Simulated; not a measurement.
# Ti4O5: a O vacancy, part 2 of 4

Aim: put a O vacancy into a supercell of Ti4O5 (I4/m host), relax it, and see where its spin, its levels and any extra charge sit.

DFT PBE, scalar-relativistic, plane waves, PAW. The steps go on from the part before.

## (4) The neutral defect

input.yaml reads:

```yaml
crystal:
  lattice:
    - [3.306168, -3.306168, -6.225856]
    - [-3.306168, 3.306168, -6.225856]
    - [6.612336, 6.612336, -4.150571]
  atoms:
    - { symbol: Ti, position: [0.668095688, 0.0602927383, 0.4161925264] }
    - { symbol: Ti, position: [0.673149143, 0.0621468587, 0.9128218608] }
    - { symbol: Ti, position: [0.999117812, 0.393099175, 0.4098156786] }
    - { symbol: Ti, position: [1.0009619331, 0.3905102818, 0.9119437896] }
    - { symbol: Ti, position: [0.3369234524, 0.726884017, 0.4120542845] }
    - { symbol: Ti, position: [0.3520610917, 0.7135937568, 0.9016008465], spin: 0.2 }
    - { symbol: Ti, position: [0.9995696464, 0.8040114327, 0.295350389], spin: 0.2 }
    - { symbol: Ti, position: [0.9915719775, 0.8161255903, 0.803778845] }
    - { symbol: Ti, position: [0.3179593419, 0.1419985242, 0.3036726829] }
    - { symbol: Ti, position: [0.3173120942, 0.1415590328, 0.8023967863] }
    - { symbol: Ti, position: [0.6611652381, 0.4789740353, 0.3045738743] }
    - { symbol: Ti, position: [0.652694234, 0.4764269706, 0.8077460535] }
    - { symbol: Ti, position: [0.3245514484, 0.5406645832, 0.1975884644], spin: 0.2 }
    - { symbol: Ti, position: [0.3487437435, 0.5302781798, 0.6984986298] }
    - { symbol: Ti, position: [0.681973769, 0.8543504491, 0.1920804967] }
    - { symbol: Ti, position: [0.6691875627, 0.8549937652, 0.6968315115] }
    - { symbol: Ti, position: [0.0176641895, 0.1840822047, 0.1920427267] }
    - { symbol: Ti, position: [0.0145604634, 0.1868082403, 0.6966734031] }
    - { symbol: Ti, position: [0.664239662, 0.2717292611, 0.0856531498] }
    - { symbol: Ti, position: [0.665904243, 0.2745904856, 0.5861970295] }
    - { symbol: Ti, position: [-0.0007798751, 0.6105824664, 0.0952621413], spin: 0.2 }
    - { symbol: Ti, position: [-0.0060219632, 0.6128874486, 0.586924953] }
    - { symbol: Ti, position: [0.3214520024, 0.9307810619, 0.0949324118], spin: 0.2 }
    - { symbol: Ti, position: [0.332340504, 0.9401027198, 0.5890855911] }
    - { symbol: O, position: [0.1613566168, 0.7619697249, 0.6098107255] }
    - { symbol: O, position: [0.4959926306, 0.0905977802, 0.1105332661] }
    - { symbol: O, position: [0.49321358, 0.1010918031, 0.6079645751] }
    - { symbol: O, position: [0.8316355928, 0.4235018542, 0.1110737491] }
    - { symbol: O, position: [0.8322540031, 0.4266189038, 0.6099859399] }
    - { symbol: O, position: [0.8212582196, 0.0406363074, 0.20428234] }
    - { symbol: O, position: [0.8220166851, 0.0394374932, 0.7018956272] }
    - { symbol: O, position: [0.1563417012, 0.3731624503, 0.1986033676] }
    - { symbol: O, position: [0.1580896825, 0.3782026461, 0.7013743018] }
    - { symbol: O, position: [0.4921612678, 0.7061468163, 0.2013870462] }
    - { symbol: O, position: [0.5068425224, 0.7032138184, 0.6854712058] }
    - { symbol: O, position: [0.5089812943, 0.2959080244, 0.2930117615] }
    - { symbol: O, position: [0.508069901, 0.2916080067, 0.7979188531] }
    - { symbol: O, position: [0.8360338432, 0.6302313246, 0.3069460563] }
    - { symbol: O, position: [0.8435147038, 0.6289259397, 0.7979635345] }
    - { symbol: O, position: [0.1710670052, 0.9581556966, 0.3061247465] }
    - { symbol: O, position: [0.1788292019, 0.9557771555, 0.8008216573] }
    - { symbol: O, position: [0.168710936, 0.5687454996, 0.3970111507] }
    - { symbol: O, position: [0.1652044528, 0.5724398908, 0.8947725796] }
    - { symbol: O, position: [0.505180029, 0.9076534083, 0.389642804] }
    - { symbol: O, position: [0.4990375328, 0.9086098696, 0.8939684049] }
    - { symbol: O, position: [0.8399358502, 0.2343921825, 0.3905671329] }
    - { symbol: O, position: [0.8407784262, 0.2368046802, 0.8916107208] }
    - { symbol: O, position: [0.4975915799, 0.4974727604, 0.0054639936] }
    - { symbol: O, position: [0.4983013075, 0.4991072504, 0.5006368482] }
    - { symbol: O, position: [0.8373987892, 0.8316300662, -0.0013370244] }
    - { symbol: O, position: [0.8366713289, 0.8368500276, 0.4976700267] }
    - { symbol: O, position: [0.1708955636, 0.1642978251, -0.0026505276] }
    - { symbol: O, position: [0.1663904204, 0.1672756398, 0.500049309] }
magnetization:
  spin_polarized: true
basis:
  ecutwfc: 420
  fft_grid_basis: typed
kpoints:
  mp_grid: { grid: [2, 2, 1] }
hamiltonian:
  xc: pbe
  pseudopotentials: { kind: paw }
scf:
  occupations: { method: gaussian, width: 0.05 }
output:
  forces: true
  stress: false
  eigenvalues: true
  bader: true
  write_density: true
  volumetric_format: npy
  populations: true
```

On the command line:

```bash
$ dft run input.yaml --threads 8 --pin off --max-ram 16384MiB --backend cpu --events-out ev --progress --plain --runs-dir out
```

Standard output:

```text
Warning: RAYON_NUM_THREADS=8 ignored (pool sized by the plan → 8); use --threads N
Engine: dft, x86_64-unknown-linux-gnu
Pseudopotentials: kind: paw
Pseudopotential: Ti, paw, valence charge 12, recommended cutoff 420 eV (normal), Ti.paw
Pseudopotential: O, paw, valence charge 6, recommended cutoff 420 eV (normal), O.paw
Functional definition: PBE
  parameter kappa = 0.804
  parameter beta = 0.06672455060314922
  exchange = pbe_x(kappa = kappa, mu = beta*pi^2/3)
  correlation = pbe_c(beta = beta)
Crystal: 53 atoms, lattice volume = 544.426 Å³
Basis set: ecut = 420 eV, 10611 PW (Γ), exchange–correlation on 108×108×144 points (8 copies of the dense FFT grid, shifted against one another)
Bands: 285, of which v1, the nominal top of the filled ones, is band 231 counted from 1 (230 counted from 0)
Symmetry: 1 space group operations
Space group: P1 (ITA 1), of the structure as read, at distance tolerance 8.2e-5 Å
Magnetic group: BNS 1.1 (UNI 1), of the structure as read, at distance tolerance 8.2e-5 Å
k-points: 4
Non-local potential: Ti, projectors of the file, l = 0: 3, l = 1: 2, l = 2: 3, l = 3: 1
Non-local potential: O, projectors of the file, l = 0: 2, l = 1: 2, l = 2: 1
PAW form: soft (Blöchl's): semilocal exchange-correlation on the pseudo side does not see the compensation charge
PAW one-centre angular grid: Ti, 590 points (default); XC on 64 Gauss nodes
PAW one-centre angular grid: O, 110 points (default); XC on 64 Gauss nodes
Initial density: superposition of atomic densities (chi_scale 0.1, normalization cell, long waves kept (reshape's long-wave potential 0.36 eV rms))
Starting moments: Σ|m| = 1 μB on 5 of 53 sites
Initial wavefunctions: pseudopotential atomic-orbital guess
Functional: x = pbe(κ = 0.804, μ = 0.2195149727645171), c = pbe(β = 0.06672455060314922)
SCF iter   1: F=—  HF=-76523.313582 eV  |F-HF|=—  |Δ(HF+E_count)|=         —  Δρ=4.53e-2 (↑4.29e-2 ↓4.53e-2)  dr2=6.25e1  dr2_m=7.73e-2  M=0.056 μB ∫|m|=0.155 μB  β_m=0.30  ethr=3.10e-3  ⟨swp⟩=5.0  Hψ=8591  notcnv=0
Mixer restart at iter 1: flushing history
preconditioner: auto → Resta (q_TF=auto, 2.655 Å⁻¹)  ε∞=8.8  [insulator: Δε(μ)=0.067 eV  Ē_g=9.355 eV  σ=0.050 eV  W_gap=0.66  n_scr=180 (ndim 8)  ℏωp=26.1 eV  f_vac=0.000  D(μ)=11.47/eV (n_scr^D=68)  ε∞_Penn≈8.8]
spin=Collinear: Resta preconditioning applied to the charge; magnetization (m = ρ↑ − ρ↓) channel mixes plain (no charge-response kernel on spin).
SCF iter   2: F=—  HF=-76519.199706 eV  |F-HF|=—  |Δ(HF+E_count)|=    4.11e0  Δρ=2.48e-2 (↑2.25e-2 ↓2.48e-2)  dr2=2.40e1  dr2_m=3.88e-2  M=0.063 μB ∫|m|=0.144 μB  β_m=0.37  ethr=3.10e-3  ⟨swp⟩=2.0  Hψ=3534  notcnv=0  defer=354
[... 1 line left out ...]
spin=Collinear: Kerker preconditioning applied to the charge; magnetization (m = ρ↑ − ρ↓) channel mixes plain (no charge-response kernel on spin).
[... 21 lines left out ...]
SCF iter  24: F=—  HF=-76516.995382 eV  |F-HF|=—  |Δ(HF+E_count)|=   3.61e-8  Δρ=1.78e-6 (↑1.78e-6 ↓1.75e-6)  dr2=1.93e-7  dr2_m=2.90e-11  M=-0.000 μB ∫|m|=0.000 μB  β_m=0.50  ethr=1.71e-10  ⟨swp⟩=2.0  Hψ=2372  notcnv=0  defer=326
SCF iter  25: F=—  HF=-76516.995382 eV  |F-HF|=—  |Δ(HF+E_count)|=   9.76e-9  Δρ=1.56e-6 (↑1.53e-6 ↓1.56e-6)  dr2=1.10e-7  dr2_m=1.42e-11  M=-0.000 μB ∫|m|=0.000 μB  β_m=0.48  ethr=2.16e-11  ⟨swp⟩=16.8  Hψ=10135  notcnv=0
SCF iter  26: F=-76516.995382 eV  HF=-76516.995382 eV  |F-HF|=5.52e-8  |Δ(HF+E_count)|=   2.39e-9  Δρ=1.05e-6 (↑1.05e-6 ↓1.05e-6)  dr2=6.64e-8  dr2_m=5.63e-12  M=-0.000 μB ∫|m|=0.000 μB  ethr=2.16e-11  ⟨swp⟩=3.0  Hψ=5002  notcnv=0
SCF 1 converged in 26 iterations: F = -76516.995382 eV  dr2 = 6.64e-8
WARN: the starting moments were not kept: the SCF closed with an absolute magnetisation of 3.5e-5 μB, where they sum to 1 μB in size (5 sites). That is at most 0.1 of that sum. Measured as dr2_m measures the in/out step, that magnetisation stands 4.3e-11 eV from none, at or under the dr2_threshold of 1.0e-7 eV: it is no larger than a step whose dr2_m would equal this threshold. The system may hold no moment; this SCF shows only that its start led to no more than that. To try another start: raise the starting moments (crystal.atoms[].spin, magnetization.per_species, magnetization.initial_magnetization, or on a non-collinear deck that types none of these the spinor_matrix: blocks that start its atoms; where the total moment is fixed, keep their sum and leave initial_magnetization as it is; typed ones take the place of any that the run laid by itself, positive ones on a crystal's lanthanoids without a Hubbard term where scf.initial_density.shell_occupations: [] is typed) or, if the notice of its spin-set hold's release reads "site moments contracting" or "site moments show no strong build", lengthen the hold (scf.mixing.spin_hold: { on: { confirm: 4 } }). Each may lead to a state that holds a moment. A second SCF, from the converged charge density, with the starting moments and any scf.initial_density.shell_occupations laid on it anew, would have followed, and was not run: the deck does not ask for one (magnetization.retry_lost_moments is false, the default). To let it run, set magnetization.retry_lost_moments: true and run the deck again, where that key's refused combinations let it; where memory then withholds it, that run's warning says so.
SCF converged after 26 iterations
Magnetization: -0.0000 μB (231.0000 up, 231.0000 down)
Absolute magnetization: 0.0000 μB (∫|ρ↑−ρ↓|, with the PAW one-centre terms)
Spin contamination: 0.0000 ħ² per cell (⟨S²⟩ above its minimum at these occupations)
Per-site moments (μB) at R_I (Å): [(-2.0886896976244537e-6, 0.8188065926714032), (-1.6528219200276053e-7, 0.8305948797053931), (-4.915095223089467e-7, 0.8342533324763987), (-2.871587107750419e-6, 0.8320464504373782), (-7.895288902354634e-7, 0.824896990962836), (3.7944152328787106e-7, 0.8043964307744901), (-5.300857095788183e-7, 0.8478413241457211), (-1.9790735833487093e-6, 0.8201959827270339), (-7.737157770133106e-7, 0.8308352629311927), (2.352712345922095e-6, 0.8198885597794434), (4.901932519918498e-7, 0.8351655626866439), (-5.371677083494289e-7, 0.8349423262322946), (-4.742184138642018e-8, 0.8472060142130233), (-1.1386690794070071e-6, 0.8298641233071384), (4.900685907503846e-7, 0.821457574953012), (1.1974394776973899e-6, 0.8275873257237619), (1.550283891602443e-6, 0.8218599330451336), (1.9041485845636517e-7, 0.8273452908527844), (6.083066967481956e-7, 0.8177051221283718), (6.182523044564492e-7, 0.825157688905553), (1.1619314699493714e-6, 0.8272324014891236), (7.515485883995757e-7, 0.8121684053904324), (7.223847562679889e-7, 0.8321835790954264), (2.0064437022142934e-7, 0.8323876991946043), (2.0117991096158915e-8, 0.8571953057356246), (1.6712569940760644e-8, 0.8603949156250631), (3.47616214574902e-9, 0.8488310289142813), (3.280626452950761e-8, 0.8616034114235221), (-7.124957565313148e-9, 0.8601425219121591), (-5.460986474839349e-9, 0.8592405636726327), (3.84629775080054e-9, 0.8543519319279762), (-1.3015121654666195e-8, 0.8588633205623349), (-2.6789635090028988e-8, 0.8575912828327589), (9.380477355866879e-9, 0.8566705415237978), (4.252617051889941e-9, 0.8275873257237619), (-4.001141459495273e-8, 0.8715069089362911), (9.655259038637358e-10, 0.8587382834982532), (1.15512441485609e-8, 0.8428875625344033), (-1.8425781870556517e-8, 0.8661174774672403), (-3.3123677586444564e-8, 0.8482364832779079), (1.796829695125168e-8, 0.8396063459695051), (1.6296520238592134e-8, 0.8455597657449231), (2.7098741265153242e-8, 0.8590165887322447), (1.4453271549287435e-8, 0.8621870167324821), (-2.2561662159752566e-8, 0.8674069865689793), (1.936736448349189e-8, 0.8503327358884993), (4.882164770257914e-8, 0.8446738144232118), (-4.834774067341726e-8, 0.8043964307744901), (-1.5094519946820697e-8, 0.824896990962836), (-2.2100947431552074e-8, 0.8201959827270339), (3.53287139498949e-8, 0.8121684053904324), (-7.35227321113826e-8, 0.8198885597794434), (-2.5097945062178624e-8, 0.8273452908527844)]
Free energy (F): -76516.995382 eV
Harris-Foulkes:  -76516.995382 eV  (|F-HF|=5.52e-8)
Internal energy: -76516.980751 eV  (E = F + TS)
E sigma→0 (E₀):  -76516.988066 eV
Entropy (-TS):   -0.014631 eV (-0.276 meV/atom)
Fermi energy:    14.959567 eV
--- Per-component energies (eV) ---
  E_band       = -3203.999855
  E_kinetic    = 11703.532823
  E_local      = -27628.441912  (includes V_loc(G=0)·N_el)
  E_nonlocal   = 1576.926443
  E_hartree    = 10993.285542
  E_xc         = -4512.935767
  E_vxc        = -5705.707937  (∫ρ·V_xc dr)
  E_paw        = -29730.350679  (= ΣΔE_a)
  E_vpaw       = -5136.957868  (= ΣTr[D̂ρ^β])
  E_aug_tail   = 0.073658  (compensation charges beyond the density's cutoff)
  E_ewald      = -38919.070859
  E_smearing   = -0.014631  (= −TS)
  E_closure    = -0.000000  (closes the sum)
  Σ components = -76516.995382   (vs F -76516.995382, Δ=0.00e0)
--- Forces (eV/Å), atoms counted from 1 ---
  atom   1  Ti    -0.02079447     0.00094779    -0.01136494
  atom   2  Ti    -0.01165358     0.00853831    -0.00318964
  atom   3  Ti    -0.02048735     0.00194033    -0.00713513
  atom   4  Ti    -0.00832605     0.01103339     0.00204951
  atom   5  Ti    -0.01003183     0.00424914    -0.00358517
  atom   6  Ti    -0.01429431    -0.00095283     0.00180445
  atom   7  Ti    -0.00433129     0.00599738     0.00577476
  atom   8  Ti     0.00000387    -0.00463925     0.01646861
  atom   9  Ti     0.01680934     0.00654868     0.00071928
  atom  10  Ti    -0.00537887    -0.01266615    -0.01206202
  atom  11  Ti     0.02719975     0.00124421     0.01000187
  atom  12  Ti     0.00948373     0.00493689    -0.00475045
  atom  13  Ti     0.00542752     0.01404569     0.00973975
  atom  14  Ti     0.00367848     0.00617068     0.02380917
  atom  15  Ti     0.00008597    -0.00186622    -0.00307937
  atom  16  Ti    -0.00669805    -0.01055660    -0.01599087
  atom  17  Ti    -0.00426921     0.00312713    -0.00245854
  atom  18  Ti     0.00450925    -0.02963826    -0.00627320
  atom  19  Ti     0.00179431    -0.01494158    -0.01293438
  atom  20  Ti     0.00914702    -0.00671640     0.01902302
  atom  21  Ti    -0.00126147     0.00073705    -0.00656186
  atom  22  Ti     0.00540514    -0.02282753    -0.00336248
  atom  23  Ti    -0.00525442     0.00959011    -0.00395209
  atom  24  Ti     0.01088571     0.01107080     0.00277963
  atom  25  O      0.00325185    -0.00691041    -0.00526582
  atom  26  O     -0.00272838     0.00420920     0.00569321
  atom  27  O      0.00304092     0.00937920     0.00817503
  atom  28  O      0.00147514    -0.00769740    -0.00483241
  atom  29  O      0.00344431     0.00014751    -0.00673207
  atom  30  O      0.01703233     0.00662117    -0.00031355
  atom  31  O      0.00025722    -0.00087366    -0.01235304
  atom  32  O      0.00017106     0.00407591     0.00751534
  atom  33  O     -0.01444999     0.00296108     0.00586594
  atom  34  O      0.01123802     0.00821378    -0.00496774
  atom  35  O      0.00695541     0.00693329     0.00356166
  atom  36  O     -0.00601776     0.01205540    -0.00573913
  atom  37  O     -0.00298217    -0.00293568    -0.00414196
  atom  38  O     -0.00269580    -0.01081602    -0.00784509
  atom  39  O      0.00072073    -0.00009297     0.00045667
  atom  40  O     -0.00114352    -0.00484001    -0.00013538
  atom  41  O      0.00083427    -0.00787619     0.00117630
  atom  42  O     -0.00447182    -0.00583412     0.00458620
  atom  43  O     -0.00572695    -0.00360842    -0.00981312
  atom  44  O      0.00039069    -0.00703178     0.00417526
  atom  45  O      0.00141418     0.00082273     0.01160897
  atom  46  O      0.00279599     0.00075216     0.00308924
  atom  47  O      0.00459158    -0.00418284     0.00364877
  atom  48  O     -0.01161180     0.01350645    -0.00076944
  atom  49  O     -0.01240999     0.01018574    -0.00322277
  atom  50  O      0.00931362    -0.01071867     0.00306377
  atom  51  O      0.01046836    -0.00247479     0.00310203
  atom  52  O      0.01156928     0.00579190     0.00227250
  atom  53  O     -0.00640160     0.00490349     0.00267599
  max |Σ_I F_I| component: 3.88e-5 eV/Å
--- Band table (eV; the first three rows and the last of 8) ---
[... 4 lines left out ...]
--- Löwdin populations: 53 sites ---
  site symbol       q [e]    m [muB]
     0     Ti     11.0604    -0.0000
     1     Ti     11.0775    -0.0000
     2     Ti     11.0947    -0.0000
     3     Ti     11.0566    -0.0000
     4     Ti     11.0729    -0.0000
     5     Ti     11.2428     0.0000
     6     Ti     11.2373    -0.0000
     7     Ti     11.0531    -0.0000
     8     Ti     11.0511    -0.0000
     9     Ti     11.0432     0.0000
    10     Ti     11.0675     0.0000
    11     Ti     11.1265    -0.0000
    12     Ti     11.2192    -0.0000
    13     Ti     11.0806    -0.0000
    14     Ti     11.0814     0.0000
    15     Ti     11.0997     0.0000
    16     Ti     11.0825     0.0000
    17     Ti     11.0881     0.0000
    18     Ti     11.0547     0.0000
    19     Ti     11.0768     0.0000
    20     Ti     11.2193     0.0000
    21     Ti     11.0367     0.0000
    22     Ti     11.2120     0.0000
    23     Ti     11.1176     0.0000
    24      O      6.6883     0.0000
    25      O      6.6969     0.0000
    26      O      6.6712     0.0000
    27      O      6.7028     0.0000
    28      O      6.6991    -0.0000
    29      O      6.7088    -0.0000
    30      O      6.7016     0.0000
    31      O      6.6817    -0.0000
    32      O      6.7094    -0.0000
    33      O      6.6848     0.0000
    34      O      6.6377     0.0000
    35      O      6.7470    -0.0000
    36      O      6.7052    -0.0000
    37      O      6.6579     0.0000
    38      O      6.7073    -0.0000
    39      O      6.6676    -0.0000
    40      O      6.6702     0.0000
    41      O      6.6656     0.0000
    42      O      6.6982     0.0000
    43      O      6.6967     0.0000
    44      O      6.7120    -0.0000
    45      O      6.6804     0.0000
    46      O      6.6664     0.0000
    47      O      6.6292    -0.0000
    48      O      6.6398    -0.0000
    49      O      6.6262    -0.0000
    50      O      6.6479     0.0000
    51      O      6.6305    -0.0000
    52      O      6.6425    -0.0000
  spilling = 0.003842 (of n_electrons = 462.000000)
--- Bader charges: 53 sites ---
  site symbol  charge [e]  shift [e]    m [muB]
     0     Ti      1.7313     0.0009     0.0000
     1     Ti      1.7002     0.0006     0.0000
     2     Ti      1.6966     0.0006     0.0000
     3     Ti      1.7383     0.0007     0.0000
     4     Ti      1.7144     0.0007     0.0000
     5     Ti      1.3673     0.0006     0.0000
     6     Ti      1.3765     0.0003     0.0000
     7     Ti      1.7527     0.0010     0.0000
     8     Ti      1.7489     0.0007     0.0000
     9     Ti      1.7705     0.0010     0.0000
    10     Ti      1.7255     0.0007     0.0000
    11     Ti      1.6208     0.0005     0.0000
    12     Ti      1.3445     0.0003     0.0000
    13     Ti      1.7170     0.0008     0.0000
    14     Ti      1.7088     0.0008     0.0000
    15     Ti      1.6858     0.0006     0.0000
    16     Ti      1.7038     0.0008     0.0000
    17     Ti      1.6850     0.0006     0.0000
    18     Ti      1.7303     0.0008     0.0000
    19     Ti      1.7038     0.0007     0.0000
    20     Ti      1.3985     0.0003     0.0000
    21     Ti      1.7700     0.0010     0.0000
    22     Ti      1.3908     0.0003     0.0000
    23     Ti      1.6638     0.0005     0.0000
    24      O     -1.3726     0.0003     0.0000
    25      O     -1.3602     0.0002     0.0000
    26      O     -1.3790     0.0005     0.0000
    27      O     -1.3602     0.0001     0.0000
    28      O     -1.3668     0.0002     0.0000
    29      O     -1.3703     0.0001     0.0000
    30      O     -1.3693     0.0002     0.0000
    31      O     -1.3794     0.0003     0.0000
    32      O     -1.3652     0.0001     0.0000
    33      O     -1.3715     0.0003     0.0000
    34      O     -1.3763     0.0007     0.0000
    35      O     -1.3586     0.0001     0.0000
    36      O     -1.3665     0.0001     0.0000
    37      O     -1.3930     0.0005     0.0000
    38      O     -1.3676     0.0001     0.0000
    39      O     -1.3814     0.0004     0.0000
    40      O     -1.3853     0.0006     0.0000
    41      O     -1.3835     0.0005     0.0000
    42      O     -1.3792     0.0002     0.0000
    43      O     -1.3646     0.0002     0.0000
    44      O     -1.3723     0.0001     0.0000
    45      O     -1.3702     0.0004     0.0000
    46      O     -1.3833     0.0006     0.0000
    47      O     -1.3011     0.0017     0.0000
    48      O     -1.3127     0.0014     0.0000
    49      O     -1.3249     0.0017     0.0000
    50      O     -1.2931     0.0013     0.0000
    51      O     -1.3205     0.0016     0.0000
    52      O     -1.3165     0.0014     0.0000
  estimated error of the sums over rays = 5.9e-4 e
```

Wall time 2.1 min (8 threads of Intel Xeon Platinum 8259CL at 2.50GHz (Skylake/Cascade Lake), shared host); peak memory 4.8 GiB.

Density of the defect cell less that of the perfect one in a lattice plane of the grid's cell (edges 7.79 and 10.23 Å, at 0.161 of the third edge), which holds O.

Values in e/Å³, 12 rows by 10 columns:
```
 0.00  0.02  0.05  0.00 -0.01  0.00  0.51  0.01 -0.03  0.00
 0.10  0.01  0.01  0.01  0.00 -0.05 -0.32  0.00  0.00  0.13
-0.25  0.00  0.00 -0.05  0.16  0.01  0.00  0.00  0.02 -0.03
 0.01  0.01  0.00 -0.09 -0.01  0.02  0.00  0.01 -0.04  0.01
 0.00  0.00  0.00  0.00 -0.01 -0.02 -0.03  0.09 -0.01 -0.01
 0.00 -0.05  0.04  0.00  0.00  0.06  0.02 -0.01  0.00  0.00
 0.02  0.00  0.00 -0.01  0.00  0.25  0.53  0.01  0.00  0.05
 0.71  0.03  0.00  0.00  0.00 -0.05 -0.53 -0.03  0.00  0.34
-0.46 -0.01  0.00  0.01 -0.30  0.02  0.08  0.06  0.09 -0.11
 0.03  0.03  0.02  0.18  0.18 -0.02  0.01 -1.49 -0.91  0.06
 0.03 -0.02 -0.03  0.00  0.02  0.00  0.02 -1.56 -5.01 -0.24
 0.01  0.16 -0.27 -0.02  0.00  0.02  0.00 -0.05 -0.17 -0.04
```
Columns run along the first of these edges and rows up along the second, over one cell in 10 and 12 even steps from the bottom left corner. Atoms in the plane (fractional): O at (0.76, 0.61), O at (0.37, 0.20), O at (0.38, 0.70), O at (0.96, 0.31), O at (0.96, 0.80), O at (0.57, 0.40), O at (0.57, 0.89), O at (0.16, 1.00), O at (0.17, 0.50).

[end of part 2 of 4]
